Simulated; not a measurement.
# The Ti-Al system: small convex hull

Wanted for the Ti-Al system: a small convex hull.

Computed with an electronic-structure code through its Python package. Level of theory: DFT LDA, plane waves, PAW.

## Step 1: Starting point

TiAl3 Pm-3m: Symmetry: Pm-3m, No. 221, cubic system. Conventional cell: a = 3.956 Å, b = 3.956 Å, c = 3.956 Å, α = 90.00°, β = 90.00°, γ = 90.00°. Ti (site symmetry m-3m) has 12 Al at 2.80 Å as nearest neighbours. Al (site symmetry 4/mmm) is surrounded by 4 Ti at 2.80 Å and 8 Al at 2.80 Å.

Ti3Al Fm-3m: The structure is cubic, space group Fm-3m (No. 225). Conventional cell: a = 6.464 Å, b = 6.464 Å, c = 6.464 Å, α = 90.00°, β = 90.00°, γ = 90.00°. Ti (site symmetry -43m) is surrounded by 4 Ti at 2.80 Å and 4 Al at 2.80 Å. Around Ti (site symmetry m-3m) lie 8 Ti at 2.80 Å. Al (site symmetry m-3m) is surrounded by 8 Ti at 2.80 Å.

Ti3Al P-6m2: Symmetry: P-6m2, No. 187, hexagonal system. The conventional cell has a = 2.928 Å, b = 2.928 Å, c = 9.226 Å, α = 90.00°, β = 90.00°, γ = 120.00°. Ti (site symmetry -6m2) has 12 Ti at 2.86 to 2.93 Å as nearest neighbours. Ti (site symmetry 3m) is surrounded by 9 Ti at 2.86 to 2.93 Å and 3 Al at 2.86 Å. Al (site symmetry -6m2) has 6 Ti at 2.86 Å and 6 Al at 2.93 Å as nearest neighbours.

Ti P6_3/mmc: The structure is hexagonal, space group P6_3/mmc (No. 194). The conventional cell has a = 2.950 Å, b = 2.950 Å, c = 4.680 Å, α = 90.00°, β = 90.00°, γ = 120.00°. Ti (site symmetry -6m2) is surrounded by 12 Ti at 2.89 to 2.95 Å.

Al Fm-3m: Symmetry: Fm-3m, No. 225, cubic system. The conventional cell has a = 4.050 Å, b = 4.050 Å, c = 4.050 Å, α = 90.00°, β = 90.00°, γ = 90.00°. Around Al (site symmetry m-3m) lie 12 Al at 2.86 Å.

tial3_tial3_pm_3m.cif, read by the script:

```cif
data_TiAl3
_cell_length_a 3.955671
_cell_length_b 3.955671
_cell_length_c 3.955671
_cell_angle_alpha 90.00000
_cell_angle_beta 90.00000
_cell_angle_gamma 90.00000
_symmetry_space_group_name_H-M 'P 1'
_symmetry_Int_Tables_number 1
loop_
_symmetry_equiv_pos_as_xyz
'x, y, z'
loop_
_atom_site_label
_atom_site_type_symbol
_atom_site_fract_x
_atom_site_fract_y
_atom_site_fract_z
Ti1 Ti    0.000000    0.000000    0.000000
Al2 Al    0.500000    0.500000    0.000000
Al3 Al    0.500000    0.000000    0.500000
Al4 Al    0.000000    0.500000    0.500000
```

The script reads tial3_ti3al_fm_3m.cif:

```cif
data_Ti3Al
_cell_length_a 4.570429
_cell_length_b 4.570429
_cell_length_c 4.570429
_cell_angle_alpha 60.00000
_cell_angle_beta 60.00000
_cell_angle_gamma 60.00000
_symmetry_space_group_name_H-M 'P 1'
_symmetry_Int_Tables_number 1
loop_
_symmetry_equiv_pos_as_xyz
'x, y, z'
loop_
_atom_site_label
_atom_site_type_symbol
_atom_site_fract_x
_atom_site_fract_y
_atom_site_fract_z
Ti1 Ti    0.750000    0.750000    0.750000
Ti2 Ti    0.250000    0.250000    0.250000
Ti3 Ti    0.000000    0.000000    0.000000
Al4 Al    0.500000    0.500000    0.500000
```

The script reads tial3_ti3al_p_6m2.xyz:

```xyz
4
Lattice="2.92754222 0.0 0.0 -1.46377111 2.53532594 0.0 0.0 0.0 9.226362" Properties=species:S:1:pos:R:3 pbc="T T T"
Ti    1.46377113    0.84510864    0.00000000
Ti   -0.00000001    1.69021730    6.92525196
Ti   -0.00000001    1.69021730    2.30111004
Al    1.46377113    0.84510864    4.61318100
```

tial3_ti.cif, read by the script:

```cif
data_Ti
_cell_length_a 2.950000
_cell_length_b 2.950000
_cell_length_c 4.680000
_cell_angle_alpha 90.00000
_cell_angle_beta 90.00000
_cell_angle_gamma 120.00000
_symmetry_space_group_name_H-M 'P 1'
_symmetry_Int_Tables_number 1
loop_
_symmetry_equiv_pos_as_xyz
'x, y, z'
loop_
_atom_site_label
_atom_site_type_symbol
_atom_site_fract_x
_atom_site_fract_y
_atom_site_fract_z
Ti1 Ti    0.333333    0.666667    0.250000
Ti2 Ti    0.666667    0.333333    0.750000
```

Input file tial3_al.xyz:

```xyz
1
Lattice="0.0 2.024805 2.024805 2.024805 0.0 2.024805 2.024805 2.024805 0.0" Properties=species:S:1:pos:R:3 pbc="T T T"
Al    0.00000000    0.00000000    0.00000000
```

## Step 2: Script

hull_tial3.py reads:

```python
# -*- coding: utf-8 -*-
"""Convex hull of a few Ti-Al phases, after relaxing atoms and volume at fixed cell shape."""

from collections import Counter

import dft as az
from ase.io import read
import matplotlib.pyplot as plt
import numpy as np
from scipy.spatial import ConvexHull


def compute(name, crystal):
    calc = crystal.calculation()
    calc = calc.functional(az.Functional.LDA).basis(16 * az.Ha)
    calc = calc.scf(extra_bands=12).kpoints(spacing=0.3)
    calc = calc.occupations("fermi_dirac", width=0.1)
    calc = calc.relax(force_tolerance=0.01, fix_cell=["shape"])
    return calc.run(threads=1)


def counts(outcome):
    return Counter(site.symbol for site in outcome.lattice.sites)

def formation_energy(outcome, mu):
    n = counts(outcome)
    return (outcome.report["energy_sigma0_ev"] - sum(k * mu[element] for element, k in n.items())) / sum(n.values())

phases = {}
atoms = read("tial3_tial3_pm_3m.cif")
tial3_pm_3m = az.Crystal.from_ase(atoms)
phases["TiAl3 Pm-3m"] = tial3_pm_3m
atoms = read("tial3_ti3al_fm_3m.cif")
ti3al_fm_3m = az.Crystal.from_ase(atoms)
phases["Ti3Al Fm-3m"] = ti3al_fm_3m
ti3al_p_6m2 = az.Crystal.from_extxyz("tial3_ti3al_p_6m2.xyz")
phases["Ti3Al P-6m2"] = ti3al_p_6m2
atoms = read("tial3_ti.cif")
ti = az.Crystal.from_ase(atoms)
phases["Ti"] = ti
al = az.Crystal.from_extxyz("tial3_al.xyz")
phases["Al"] = al

done = {}
for name, crystal in phases.items():
    done[name] = compute(name, crystal)
    print(f"{name}: {done[name].report['energy_sigma0_ev']:.4f} eV, {len(done[name].lattice.sites)} atoms")

# chemical potentials of the elements at zero temperature
references = {"Ti": "Ti", "Al": "Al"}
mu = {element: done[name].report["energy_sigma0_ev"] / len(done[name].lattice.sites) for element, name in references.items()}
points = sorted((counts(o)["Al"] / len(o.lattice.sites), formation_energy(o, mu), name) for name, o in done.items())

xy = np.array([(x, e) for x, e, _ in points] + [(0.5, 10.0)])
hull = sorted(tuple(xy[i]) for i in ConvexHull(xy).vertices if xy[i, 1] < 5)
rows = [(name, x, e, e - np.interp(x, *zip(*hull))) for x, e, name in points]
print("     phase       x(Al)  E_form (eV/atom)  above hull (eV/atom)")
for row in rows:
    print(f"{str(row[0]):>10}  {row[1]:10.3f}  {row[2]:16.4f}  {row[3]:20.4f}")
print("on the hull of these phases:", ", ".join(row[0] for row in rows if row[3] < 1e-6))
stable = [row for row in rows if row[3] < 1e-6]
plt.figure(figsize=(4.5, 3.2))
plt.plot([row[1] for row in stable], [row[2] for row in stable], "k-o")
plt.plot([row[1] for row in rows], [row[2] for row in rows], "r.")
plt.xlabel("fraction of Al")
plt.ylabel("formation energy (eV/atom)")
plt.tight_layout()
plt.savefig("hull.png", dpi=100)
```

## Step 3: What the engine is handed

The engine receives this input (first run):

```yaml
crystal:
  lattice:
    - [3.955671, 0.0, 0.0]
    - [0.0, 3.955671, 0.0]
    - [0.0, 0.0, 3.955671]
  atoms:
    - { symbol: Ti, position: [0.0, 0.0, 0.0] }
    - { symbol: Al, position: [0.5, 0.5, 0.0] }
    - { symbol: Al, position: [0.5, 0.0, 0.5] }
    - { symbol: Al, position: [0.0, 0.5, 0.5] }
basis:
  ecutwfc: 435.382179935808
kpoints:
  mp_grid:
    kspacing: 0.3
hamiltonian:
  xc: lda
scf:
  n_extra_bands: 12
  occupations:
    method: fermi_dirac
    width: 0.1
relax:
  f_tol: 0.01
  cell:
    fix: [shape]
```

## Step 4: Launch

Command:

```console
$ python hull_tial3.py
```

Log:

```text
TiAl3 Pm-3m: -3990.5270 eV, 4 atoms
Ti3Al Fm-3m: -7864.4130 eV, 4 atoms
Ti3Al P-6m2: -7864.2732 eV, 4 atoms
DeckWarning: the atoms were moved onto the symmetric positions of the space group found under crystal.symmetry.tolerance 1.0e-5 (fractional; no operation is sought that the atoms, as they stand in a round, miss by more than twice it, and no atom is moved by as much as it), and the run uses the moved positions. Before [...]
Ti: -4900.6043 eV, 2 atoms
Al: -512.8477 eV, 1 atoms
     phase       x(Al)  E_form (eV/atom)  above hull (eV/atom)
        Ti       0.000            0.0000                0.0000
Ti3Al Fm-3m       0.250           -0.1647                0.0000
Ti3Al P-6m2       0.250           -0.1298                0.0349
TiAl3 Pm-3m       0.750           -0.4204                0.0000
        Al       1.000            0.0000                0.0000
on the hull of these phases: Ti, Ti3Al Fm-3m, TiAl3 Pm-3m, Al
```

(Warnings from the package without file and line, shortened.)

Wall time 46 s (1 thread of Intel Xeon Platinum 8259CL at 2.50GHz (Skylake/Cascade Lake), shared host); peak memory 0.52 GiB.

## Step 5: The runs side by side

One row for each of the 5 runs:

```tsv
run	system	space group at the end	energy (eV/atom)	from the elements (meV/atom)	final volume (Å³/atom)	pressure (GPa)	SCF cycles in all	CPU time (s)
1	TiAl3 (4 atoms)	Pm-3m	-997.6318	-420.4	14.97	-0.01	32	6.7
2	Ti3Al (4 atoms)	Fm-3m	-1966.1033	-164.7	15.63	-0.01	38	9.9
3	Ti3Al (4 atoms)	P-6m2	-1966.0683	-129.8	16.06	-0.03	35	18
4	Ti (2 atoms)	P6_3/mmc	-2450.3022	0.0	16.11	-0.01	39	7.3
5	Al (1 atom)	Fm-3m	-512.8477	0.0	15.85	0.00	21	2
```

Energies are extrapolated to zero smearing width, as in the script. Totals carry meaning only in balanced differences at one level of theory.

## Step 6: How the relaxation of run 3 went

Relaxation path:

| step | energy from step 1 (eV/cell) | largest force component (eV/Å) | pressure (GPa) | volume (Å³) |
| --- | --- | --- | --- | --- |
| 1 | 0.0000 | 0.0986 | -6.96 | 68.48 |
| 2 | 0.0367 | 0.1991 | 10.02 | 59.75 |
| 3 | -0.0974 | 0.0100 | -0.71 | 64.61 |
| 4 | -0.0982 | 0.0007 | -0.03 | 64.25 |
| 5 | -0.0979 | 0.0007 | -0.03 | 64.25 |

Step 1 is the start. Step 2 was tried and not accepted.

|  | before | after | change |
| --- | --- | --- | --- |
| a (Å) | 2.928 | 2.866 | -2.1 % |
| b (Å) | 2.928 | 2.866 | -2.1 % |
| c (Å) | 9.226 | 9.032 | -2.1 % |
| volume (Å³/atom) | 17.12 | 16.06 | -6.2 % |
| shortest distance (Å) | 2.855 | 2.789 | -2.3 % |
| space group (0.01 Å) | P-6m2 | P-6m2 | same |

Forces and stress were held to the start's 12 operations: a distortion of lower symmetry was not tested.

## Step 7: Path of the relaxation of run 5

Step by step:

| step | energy from step 1 (eV/cell) | largest force component (eV/Å) | pressure (GPa) | volume (Å³) |
| --- | --- | --- | --- | --- |
| 1 | 0.0000 | 0.0000 | -3.47 | 16.60 |
| 2 | -0.0085 | 0.0000 | 0.49 | 15.76 |
| 3 | -0.0086 | 0.0000 | -0.04 | 15.86 |
| 4 | -0.0085 | 0.0000 | -0.05 | 15.86 |
| 5 | -0.0085 | 0.0000 | 0.00 | 15.85 |
| 6 | -0.0085 | 0.0000 | 0.00 | 15.85 |

Step 1 is the start.

Lengths and angles in the start's conventional setting:

|  | before | after | change |
| --- | --- | --- | --- |
| a (Å) | 4.050 | 3.988 | -1.5 % |
| b (Å) | 4.050 | 3.988 | -1.5 % |
| c (Å) | 4.050 | 3.988 | -1.5 % |
| volume (Å³/atom) | 16.60 | 15.85 | -4.5 % |
| shortest distance (Å) | 2.864 | 2.820 | -1.5 % |
| space group (0.01 Å) | Fm-3m | Fm-3m | same |

Forces and stress were held to the start's 48 operations: a distortion of lower symmetry was not tested.

## Step 8: Outcome

| quantity | value |
| --- | --- |
| on the hull of these phases | Ti, Ti3Al Fm-3m, TiAl3 Pm-3m, Al |
| runs compared | 5 |
| energy of TiAl3 (run 1) from the elements | -420 meV/atom |
| energy of Ti3Al (run 2) from the elements | -165 meV/atom |
| energy of Ti3Al (run 3) from the elements | -130 meV/atom |

What this shows: Among these few phases the hull runs through Ti, Ti3Al Fm-3m, TiAl3 Pm-3m, Al; other phases, not tried, may lie lower. TiAl3 lies 420 meV/atom below its elements, the most of the cells tried. The dearest, run 3, took some 9 times as long as run 5. In run 3, the volume shrank by 6.2 % over 2 moves, and the space group stayed P-6m2. In run 5, the volume shrank by 4.5 % over 3 moves, and the space group stayed Fm-3m. Reading the output:
- These settings explore the input space; cutoff and mesh may be short of convergence.
- For the metals among these phases the mesh is modest: their energies are good to some meV an atom at best.
- The smearing is wide enough that free energy and stress hold a thermal part of the electrons.
- Only the volume is relaxed, with the cell's shape held, which can hide stresses and change volumes much.
- The cells come from databases of deposited and of computed structures, and not all need be stable phases.
- Differences under about 15 meV an atom lie within the error of mesh and functional, so such verdicts may flip; only the cells listed enter the hull.
